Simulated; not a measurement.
**C3H7ClGeO: trial inputs and their diagnosis**

3 inputs were typed for C3H7ClGeO. Each is run as it stands; the log then has to tell whether the result can be used.

Program: an electronic-structure code, Gaussian basis. Level of theory: the settings change from run to run. These are calculated values, not measurements.

### 1 The molecule

The structure was relaxed beforehand with PBE0-D4 in a triple-zeta def2 set.

SMILES `CC(C)[O][Ge][Cl]`, 13 atoms, charge 0, spin multiplicity 1.

Atoms are counted from 1 here; the program's logs count them from 0.

Bond lengths: C1–C2 1.514 Å, C1–H7 1.092 Å, C1–H8 1.092 Å, C1–H9 1.092 Å, C2–C3 1.514 Å, C2–O4 1.424 Å, C2–H10 1.103 Å, C3–H11 1.092 Å, C3–H12 1.093 Å, C3–H13 1.092 Å, O4–Ge5 1.776 Å, Ge5–Cl6 2.187 Å. Angles: C2–C1–H7 110.0°, C2–C1–H8 110.8°, C2–C1–H9 110.7°, H7–C1–H8 108.2°, H7–C1–H9 108.7°, H8–C1–H9 108.4°, C1–C2–C3 112.5°, C1–C2–O4 108.6°, C1–C2–H10 108.6°, C3–C2–O4 108.6°, C3–C2–H10 108.6°, O4–C2–H10 109.8°, C2–C3–H11 110.8°, C2–C3–H12 110.7°, C2–C3–H13 110.0°, H11–C3–H12 108.4°, H11–C3–H13 108.2°, H12–C3–H13 108.6° and more.

Geometry (Å):

```xyz
13
C3H7ClGeO
C    -1.2043   -0.8596   -0.3194
C     0.1694   -0.2327   -0.2049
C     0.8724   -0.6076    1.0829
O     0.0271    1.1835   -0.2487
Ge    0.7884    2.1184   -1.5523
Cl    0.0973    4.0815   -0.8802
H    -1.8401   -0.5170    0.5003
H    -1.6811   -0.5794   -1.2609
H    -1.1365   -1.9491   -0.2771
H     0.7846   -0.5736   -1.0548
H     1.8622   -0.1494    1.1318
H     0.9891   -1.6913    1.1580
H     0.2919   -0.2585    1.9400
```

### 2 Try 1

Contents of in.yaml:

```yaml
crystal:
  periodic: [false, false, false]
  atoms:
    - {symbol: C, position_ang: [-1.227875, -1.073450, -0.243385]}
    - {symbol: C, position_ang: [0.003762, -0.206823, -0.147631]}
    - {symbol: C, position_ang: [0.766243, -0.386201, 0.946473]}
    - {symbol: O, position_ang: [0.020480, 1.026590, -0.547286]}
    - {symbol: Ge, position_ang: [0.606986, 2.009580, -1.764097]}
    - {symbol: Cl, position_ang: [0.221129, 4.125008, -0.907828]}
    - {symbol: H, position_ang: [-1.525839, -0.479666, -1.503833]}
    - {symbol: H, position_ang: [-1.575839, -0.529666, -1.503833]}
    - {symbol: H, position_ang: [-1.135226, -1.819371, -0.251269]}
    - {symbol: H, position_ang: [0.800399, -0.355617, -1.070263]}
    - {symbol: H, position_ang: [1.926781, -0.189099, 1.333434]}
    - {symbol: H, position_ang: [0.949285, -1.891603, 1.098159]}
    - {symbol: H, position_ang: [0.267065, -0.463332, 2.075227]}
basis:
  gaussian: {orbitals: aug-cc-pVTZ, fitting: {mean_field: cc-pVTZ-jkfit}, point_charges: [{charge: -1.00, position_ang: [6.018, -0.281, -0.350]}]}
hamiltonian: {xc: {name: rPW86-PBE}, dispersion: d4}
```

The run is started by

```console
> dft run in.yaml --threads 4 --pin off --events-out ev --progress --plain --max-ram 11315MiB
```

Log:

```text
Functional definition: rPW86-PBE
  name "rPW86-PBE"
  cite "Murray, Lee & Langreth, J. Chem. Theory Comput. 5, 2754 (2009) doi:10.1021/ct900365q"
  cite "Perdew, Burke & Ernzerhof, Phys. Rev. Lett. 77, 3865 (1996) doi:10.1103/PhysRevLett.77.3865"
  parent pbe
  exchange = rpw86_x
  correlation = pbe_c
854 factors; integrals over basis functions are off by at most 7.4e-1 eV
mean field evaluation 1: about -74108.0317 eV, gradient 1.5e2 eV
mean field evaluation 2: about -72669.1101 eV, gradient 5.6e2 eV
mean field evaluation 4: about -74145.1243 eV, gradient 1.2e2 eV
mean field evaluation 8: about -74188.9806 eV, gradient 7.7e0 eV
mean field evaluation 16: about -74189.1604 eV, gradient 5.0e-3 eV
mean field -74189.16036322 eV, -2726.4013561293 hartree, gradient 2.1e-5 eV, S^2 0.000000; 0 other end points of the search recorded, 1 dependent functions left out
reference -74189.16054591 eV, -2726.4013628430 hartree; 41, 41 occupied and 412, 412 virtual orbitals, 854 factors
Total energy: -74189.55966700 eV, -2726.4160302727 hartree
```

It took 13 s on 4 threads of AMD EPYC 9R14, shared host; peak memory 1.3 GiB.

**Diagnosis.** The run converged, but a converged run isn't a right one. One atom was put on top of another. The shortest distance is 0.07 Å (H7–H8), against 1.09 Å in the relaxed molecule. Its energy is no property of the relaxed molecule. 

### 3 Try 2

Contents of in.yaml:

```yaml
crystal:
  periodic: [false, false, false]
  atoms:
    - {symbol: C, position_ang: [-1.204338, -0.859560, -0.319383]}
    - {symbol: C, position_ang: [0.169390, -0.232698, -0.204895]}
    - {symbol: C, position_ang: [0.872435, -0.607616, 1.082867]}
    - {symbol: O, position_ang: [0.027147, 1.183506, -0.248686]}
    - {symbol: Ge, position_ang: [0.788357, 2.118357, -1.552262]}
    - {symbol: Cl, position_ang: [0.097276, 4.081533, -0.880237]}
    - {symbol: H, position_ang: [-1.840090, -0.516957, 0.500332]}
    - {symbol: H, position_ang: [-1.681078, -0.579384, -1.260854]}
    - {symbol: H, position_ang: [-1.136541, -1.949127, -0.277053]}
    - {symbol: H, position_ang: [0.784599, -0.573603, -1.054791]}
    - {symbol: H, position_ang: [1.862243, -0.149358, 1.131829]}
    - {symbol: H, position_ang: [0.989085, -1.691273, 1.157957]}
    - {symbol: H, position_ang: [0.291917, -0.258520, 1.939974]}
basis:
  gaussian: {orbitals: 6-31G}
magnetization: {spin_polarized: true, initial_magnetization: 0}
hamiltonian: {xc: {name: B3LYP-D3}}
scf: {lower_state_search: off}
```

Launched as before.

Log:

```text
Error: YAML parse error: error: line 20 column 19: hamiltonian.xc: no functional is named "B3LYP-D3"; the names, which are not case-sensitive, are SVWN5, SPW92, PBE, PBE0, PBEsol, revPBE, revPBE0, RPBE, rPW86-PBE, HSE06, wPBEh, LC-wPBE, HISS, HF, BLYP, B3LYP, B3LYP5, BHLYP, CAM-B3LYP, r2SCAN, r2SCANh, r2SCAN0, r2SCAN50, B97, wB97, wB97X, wB97X-V, B97M-V, wB97M-V, B2PLYP, B2GP-PLYP, PBE0-DH, PBE-QIDH
  --> <input>:20:19
   |
18 |   gaussian: {orbitals: 6-31G}
19 | magnetization: {spin_polarized: true, initial_magnetization: 0}
20 | hamiltonian: {xc: {name: B3LYP-D3}}
   |                   ^ hamiltonian.xc: no functional is named "B3LYP-D3"; the names, which are not case-sensitive, are SVWN5, SPW92, PBE, PBE0, PBEsol, revPBE, revPBE0, RPBE, rPW86-PBE, HSE06, wPBEh, LC-wPBE, HISS, HF, BLYP, B3LYP, B3LYP5, BHLYP, CAM-B3LYP, r2SCAN, r2SCANh, r2SCAN0, r2SCAN50, B97, wB97, wB97X, wB97X-V, B97M-V, wB97M-V, B2PLYP, B2GP-PLYP, PBE0-DH, PBE-QIDH
21 | scf: {lower_state_search: off}
   |
```

It took 0.05 s on 4 threads of AMD EPYC 9R14, shared host.

What is wrong: Refused before any calculation. The method's name isn't one that the program takes here. Fix: name a functional that the program knows.

### 4 Try 3

Contents of in.yaml:

```yaml
crystal:
  periodic: [false, false, false]
  atoms:
    - {symbol: C, position_ang: [-1.272785, -0.883342, -0.384521]}
    - {symbol: C, position_ang: [0.354446, -0.278140, -0.124378]}
    - {symbol: C, position_ang: [1.019276, -0.748818, 1.182378]}
    - {symbol: O, position_ang: [0.056795, 1.113836, -0.338866]}
    - {symbol: Ge, position_ang: [0.703179, 2.126890, -1.453040]}
    - {symbol: Cl, position_ang: [-0.004191, 4.100408, -0.880529]}
    - {symbol: H, position_ang: [-2.081842, -0.556148, 0.646947]}
    - {symbol: H, position_ang: [-1.480634, -0.539426, -1.200633]}
    - {symbol: H, position_ang: [-1.024979, -2.034651, -0.227963]}
    - {symbol: H, position_ang: [0.924348, -0.669394, -1.007030]}
    - {symbol: H, position_ang: [2.006779, -0.165549, 1.137583]}
    - {symbol: H, position_ang: [0.993262, -1.809748, 0.932364]}
    - {symbol: H, position_ang: [0.379114, -0.411125, 1.992887]}
basis:
  gaussian: {orbitals: def2-TZVPD}
hamiltonian: {xc: {name: r2SCAN}, dispersion: d3bjatm}
relax: {f_tol: 0.001, max_steps: 1}
```

Launched as before.

Log:

```text
Functional definition: r2SCAN
  name "r2SCAN"
  cite "Furness, Kaplan, Ning, Perdew & Sun, J. Phys. Chem. Lett. 11, 8208 (2020) doi:10.1021/acs.jpclett.0c02405"
  cite "Furness, Kaplan, Ning, Perdew & Sun, J. Phys. Chem. Lett. 11, 9248 (2020) doi:10.1021/acs.jpclett.0c03077"
  parent r2scan
  parameter k0 = 0.174
  parameter k1 = 0.065
  parameter a1 = 4.9479
  exchange = r2scan_x(k0 = k0, k1 = k1, a1 = a1)
  correlation = r2scan_c
1716 factors; their error is unknown
mean field evaluation 1: about -74296.4338 eV, gradient 8.1e1 eV
mean field evaluation 2: about -74233.0577 eV, gradient 1.8e2 eV
mean field evaluation 4: about -74309.9522 eV, gradient 1.3e1 eV
mean field evaluation 8: about -74310.3212 eV, gradient 1.6e-1 eV
mean field evaluation 16: about -74310.2730 eV, gradient 8.4e-4 eV
mean field -74310.27297695 eV, -2730.8521625908 hartree, gradient 2.3e-5 eV, S^2 0.000000; 0 other end points of the search recorded, 0 dependent functions left out
the calculation of the forces begins
reference -74310.27299983 eV, -2730.8521634316 hartree; 41, 41 occupied and 273, 273 virtual orbitals, 1716 factors
relax step   1: F+E_penalty+E_count = -74310.36540308 eV  Δ(F+E_penalty+E_count) = +0.000e0 eV  max|allowed force component| = 1.407e1 eV/Å  Δτ_max = 0.0000 Å  (35 SCF iters, accepted)
Error: geometry relaxation did not converge after 1 steps: max|allowed force component| = 1.41e1 eV/Å (threshold 1.0e-3). Raise `relax.max_steps` over both its present limit and 1, loosen `relax.f_tol`, or start from a geometry closer to equilibrium. Where this run's directory can be resumed (`checkpoint.write`), a resume goes on for up to `relax.max_steps` more
```

Run time: 6.5 s. Hardware: 4 threads of AMD EPYC 9R14, shared host; peak memory 0.63 GiB.

**Diagnosis.** It stopped unconverged. The relaxation is allowed too few steps for its threshold. The start was also shaken off the relaxed geometry, so there is far to go. Cure: raise relax.max_steps.

### 5 Summary

| try | level | ended | cause | time |
| --- | --- | --- | --- | --- |
| 1 | rPW86-PBE/aug-cc-pVTZ | converged | one atom was put on top of another | 13 s |
| 2 | B3LYP-D3/6-31G | refused | the method's name isn't one that the program takes here | 0.05 s |
| 3 | r2SCAN/def2-TZVPD | not converged | the relaxation is allowed too few steps for its threshold | 6.5 s |

In words: 1 converged, 1 refused, 1 not converged. A refusal costs next to no computing time. The dangerous case is the input that converges on a wrong geometry, charge, spin, basis or grid: often only a look at the input shows it.
